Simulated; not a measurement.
# GeH2+ (doublet): inputs that go wrong at scale of all distances = 1.498

2 inputs are run for GeH2+ (doublet) as typed; the log has to tell whether the result can be used and what must change.

Computed with an electronic-structure code, Gaussian basis. Level: the settings change from run to run.

20 further runs of the same task are left out: 17 that didn't finish, 3 set aside as unsound or not needed.

**1. The system**

The geometry derives from a PBE0/def2-TZVP stationary point (not a proven minimum). All distances are scaled together. No spin-orbit coupling is included. 

3 atoms, charge 1, spin multiplicity 2.

Atoms are counted from 1 here; the program's logs count them from 0.

No contacts short enough for the rule that draws bonds.

**2. Input 1**

in.yaml

```yaml
crystal:
  periodic: [false, false, false]
  atoms:
    - {symbol: Ge, position_ang: [0.000000, -0.030949, 0.000000]}
    - {symbol: H, position_ang: [0.000000, 1.115201, -2.022093]}
    - {symbol: H, position_ang: [0.000000, 1.115201, 2.022093]}
basis:
  gaussian: {orbitals: cc-pVDZ}
total_charge: 1
magnetization: {spin_polarized: false, initial_magnetization: 1}
correlation: {method: sc_nevpt2, electrons: outside_noble_gas, active_space: {window: {electrons: 5, orbitals: 3}, states: [{multiplicity: 2, weights: [0.5, 1, 1, 1]}], root: 3}}
```

Started as:

```
dft run in.yaml --threads 1 --pin off --events-out ev --progress --plain --max-ram 2393MiB
```

The log of the run:

```text
Functional definition: HF
  name "HF"
  cite "Fock, Z. Phys. 61, 126 (1930) doi:10.1007/BF01340294"
  parent pbe
  exchange = exact_x
  correlation = 0
689 factors; integrals over basis functions are off by at most 1.0e-7 eV
mean field evaluation 1: about -56490.5937 eV, gradient 5.5e0 eV
mean field evaluation 2: about -56490.5992 eV, gradient 5.5e0 eV
mean field evaluation 4: about -56490.8633 eV, gradient 5.5e-1 eV
mean field evaluation 8: about -56490.8664 eV, gradient 2.4e-4 eV
mean field evaluation 16: about -56490.8664 eV, gradient 1.7e-4 eV
mean field evaluation 32: about -56491.3643 eV, gradient 2.3e-6 eV
mean field evaluation 64: about -56491.3635 eV, gradient 2.1e-1 eV
mean field -56491.36433326 eV, -2076.0193480252 hartree, gradient 2.3e-6 eV, S^2 0.750000; 6 other end points of the search recorded, 0 dependent functions left out
reference -56490.86635163 eV, -2076.0010475378 hartree; 17, 16 occupied and 20, 21 virtual orbitals, 689 factors
Error: 4 states are sought, and the space of determinants holds 3 states of this symmetry and spin
```

Run time: 6.5 s. Hardware: 1 thread of Intel Xeon at 2.50GHz, shared host.

What is wrong: The run stopped with an error. It says: «4 states are sought, and the space of determinants holds 3 states of this symmetry and spin». Cure: ask for fewer states or enlarge the space.

**3. Input 2**

in.yaml

```yaml
crystal:
  periodic: [false, false, false]
  atoms:
    - {symbol: Ge, position_ang: [0.000000, -0.030949, 0.000000]}
    - {symbol: H, position_ang: [0.000000, 1.115201, -2.022093]}
    - {symbol: H, position_ang: [0.000000, 1.115201, 2.022093]}
basis:
  gaussian: {orbitals: 6-31G, point_charges: [{charge: -1.00, position_ang: [4.042, -0.761, 0.678]}]}
total_charge: 1
magnetization: {spin_polarized: false, initial_magnetization: 1}
correlation: {method: sc_nevpt2, electrons: valence, active_space: {window: {electrons: 3, orbitals: 3}, places: [1, 2]}}
scf: {lower_state_search: off}
```

The command is unchanged.

The log of the run:

```text
Error: invalid value for `correlation.active_space`: name one of window, places and ras
```

Run time: 0.11 s. Hardware: 1 thread of Intel Xeon at 2.50GHz, shared host.

**Diagnosis.** The run was refused. The active space is defined twice. Fix: keep one definition.

**4. Summary**

| input | level | ended | cause | time |
| --- | --- | --- | --- | --- |
| 1 | NEVPT2(5,3)/cc-pVDZ | stopped by an error | 4 states are sought, and the space of determinants holds 3 states of this symmetry and spin | 6.5 s |
| 2 | NEVPT2(3,3)/6-31G | refused | the active space is defined twice | 0.11 s |

1 stopped by an error, 1 refused.
